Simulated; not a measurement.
# SnC5: a trial structure relaxed

Aim: relax a trial structure of SnC5 and see where it ends.

Computed with an electronic-structure code (DFT PBE, scalar-relativistic, plane waves, PAW, unless a step's input says otherwise).

### 1 The structure to begin with

It takes space group Cmmm (No. 65, orthorhombic). Conventional cell: a = 3.970 Å, b = 11.652 Å, c = 3.964 Å, α = 90.00°, β = 90.00°, γ = 90.00°. Sn (site symmetry mmm) has 12 C at 2.75 to 2.80 Å as nearest neighbours. Around C (site symmetry m2m) lie 10 C at 2.75 to 2.83 Å and 2 Sn at 2.75 Å. C (site symmetry mmm) is surrounded by 8 C at 2.75 to 2.77 Å and 4 Sn at 2.80 Å. C (site symmetry m2m) is surrounded by 2 Sn at 2.77 Å and 10 C at 2.77 to 2.81 Å.

Structure file:

```cif
data_structure
_symmetry_space_group_name_H-M 'Cmmm'
_symmetry_Int_Tables_number 65
_cell_length_a 3.9697
_cell_length_b 11.6520
_cell_length_c 3.9640
_cell_angle_alpha 90.000
_cell_angle_beta 90.000
_cell_angle_gamma 90.000
_cell_volume 183.35
loop_
_atom_site_label
_atom_site_type_symbol
_atom_site_symmetry_multiplicity
_atom_site_Wyckoff_symbol
_atom_site_fract_x
_atom_site_fract_y
_atom_site_fract_z
_atom_site_occupancy
Sn1 Sn 2 a 0.00000 0.00000 0.00000 1
C1 C 4 i 0.50000 0.16342 0.00000 1
C2 C 2 c 0.50000 0.00000 0.50000 1
C3 C 4 j 0.00000 0.16583 0.50000 1
```

A structure generator made this guess: species swapped into a database cell of HfPd5 (Cmmm, No. 65), with Sn on the Hf sites and C on the Pd sites. Lengths come from tabulated atomic sizes and are only a guess.

### 2 A first look at the guess

The input, input.yaml:

```yaml
crystal:
  lattice:
    - [1.98483719, -5.82599837, 0.0]
    - [1.98483719, 5.82599837, 0.0]
    - [0.0, 0.0, 3.96400326]
  atoms:
    - { symbol: Sn, position: [0.0, 0.0, 0.0] }
    - { symbol: C, position: [0.33658183, 0.66341817, 0.0] }
    - { symbol: C, position: [0.66341817, 0.33658183, 0.0] }
    - { symbol: C, position: [0.5, 0.5, 0.5] }
    - { symbol: C, position: [0.83416557, 0.16583443, 0.5] }
    - { symbol: C, position: [0.16583443, 0.83416557, 0.5] }
basis:
  ecutwfc: 420
kpoints:
  mp_grid: { grid: [4, 4, 4] }
hamiltonian:
  xc: pbe
scf:
  occupations: { method: gaussian, width: 0.1 }
  lower_state_search: "off"
output:
  forces: true
  stress: true
  eigenvalues: true
```

On the command line:

```
> dft run input.yaml --threads 1 --pin off --max-ram 2560MiB --backend cpu --events-out ev --progress --plain --runs-dir out
```

The program printed (excerpt; [...] marks lines left out):

```text
Warning: RAYON_NUM_THREADS=1 ignored (pool sized by the plan → 1); use --threads N
[...]
Pseudopotentials: kind: paw
Pseudopotential: Sn, paw, valence charge 14, recommended cutoff 420 eV (normal), Sn.paw
Pseudopotential: C, paw, valence charge 4, recommended cutoff 420 eV (normal), C.paw
Functional definition: PBE
[...]
Crystal: 6 atoms, lattice volume = 91.677 Å³
Basis set: ecut = 420 eV, 1817 PW (Γ), exchange–correlation on 90×90×54 points (8 copies of the dense FFT grid, shifted against one another)
Bands: 23, of which v1, the nominal top of the filled ones, is band 17 counted from 1 (16 counted from 0)
Symmetry: 8 space group operations
Space group: Cmmm (ITA 65), of the structure as read, at distance tolerance 4.5e-5 Å
[...]
Free energy (F): -7252.655752 eV
[...]
E sigma→0 (E₀):  -7252.651233 eV
Entropy (-TS):   -0.009037 eV (-1.506 meV/atom)
Fermi energy:    5.301060 eV
[...]
--- Forces (eV/Å), atoms counted from 1 ---
  atom   1  Sn     0.00000000    -0.00000000     0.00000000
  atom   2  C      0.00000000     0.15433909    -0.00000000
  atom   3  C      0.00000000    -0.15433909     0.00000000
  atom   4  C      0.00000000     0.00000000     0.00000000
  atom   5  C      0.00000000     0.18206279     0.00000000
  atom   6  C      0.00000000    -0.18206279    -0.00000000
[...]
--- Stress (GPa, compression-positive) ---
      -21.344745       0.000000       0.000000
        0.000000     -20.788180      -0.000000
        0.000000      -0.000000     -22.528992
  P = ⅓ Tr σ = -21.5540 GPa (-215.540 kbar)
--- Band table (eV; the first three rows and the last of 21) ---
[... band rows left out ...]
[...]
```

It took 6.5 s on 1 thread of Arm Neoverse N1, shared host; peak memory 0.35 GiB.

The probe gives pressure -21.6 GPa, largest force 0.18 eV/Å, gap on this mesh none (metal). A cheap, loose relaxation comes first.

(Continued in part 2 of 4.)
